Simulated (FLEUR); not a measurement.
**MnRu: single point with LDA**

Crystal: MnRu.

```xyz
2
Lattice="2.6252 0.0000 0.0000 -1.3126 2.2735 0.0000 0.0000 0.0000 4.0655" Properties=species:S:1:pos:R:3 pbc="T T T"
Ru    0.0000    1.5157    0.0000
Mn    1.3126    0.7578    2.0328
```

The cell comes from a database or a generator and needn't be the stable form of this composition.

| Item | Value |
| --- | --- |
| Program | FLEUR MaX-R8.1 (later development tree) |
| Task | single point |
| Functional | LDA |
| Potentials or basis | all-electron |
| Basis | FLAPW |
| Kmax | 4.85 1/bohr |
| k mesh | 9 × 9 × 5 |
| Occupations | fermi-dirac, width 0.05 eV |
| Spin | collinear spin, ferromagnetic start |
| Starting moments | [1.001, 4.0] μB |
| Gmax | 15 1/bohr |
| Muffin-tin radii | Ru 2.27, Mn 2.02 bohr |
| lmax | Ru 9, Mn 8 |
| lnonsphr | Ru 9, Mn 8 |
| Local orbitals a species | Ru 5, Mn 5 |
| Max iterations | 60 |
| Mixing factor | 0.05 |
| Mixer | Anderson |
| Mixer history | 15 |
| Density convergence | 1e-05 me/bohr^3 |

The band gap on the k mesh is none (metal or under the smearing width), the net moment is 0.22 μB per cell and the site moments are Ru +0.00; Mn +0.21 μB. The valence electrons inside the program's atomic spheres are Ru 14.04; Mn 13.07 (radii Ru 2.27, Mn 2.02 bohr).

Levels at points of the mesh, in eV from the Fermi level:
Spin up:
| k point | band 13 | band 14 | band 15 | band 16 | band 17 | band 18 | band 19 | band 20 |
| --- | --- | --- | --- | --- | --- | --- | --- | --- |
| (0.00, 0.00, 0.00) | -1.24 | -0.79 | -0.79 | -0.77 | -0.77 | 1.46 | 1.46 | 1.49 |
Spin down:
```csv
k point,band 13,band 14,band 15,band 16,band 17,band 18
"(0.00, 0.00, 0.00)",-1.11,-0.69,-0.69,-0.59,-0.59,1.52
```

Core levels (eV from the Fermi level):
```tsv
atom	levels
1 Ru	1s1/2 -21893.5, 2s1/2 -3145.0, 2p1/2 -2907.7, 2p3/2 -2777.0, 3s1/2 -550.4, 3p1/2 -458.2, 3p3/2 -436.0, 3d3/2 -272.3, 3d5/2 -268.0
2 Mn	1s1/2 -6406.5, 2s1/2 -735.3, 2p1/2 -629.8, 2p3/2 -619.4
```

Wall time 5.2 min on 1 thread of Arm Neoverse V1, on a shared host, peak memory 0.08 GiB.

Caveat: the moment fell far below its start of 4 μB, so a state of higher moment may lie lower in energy.
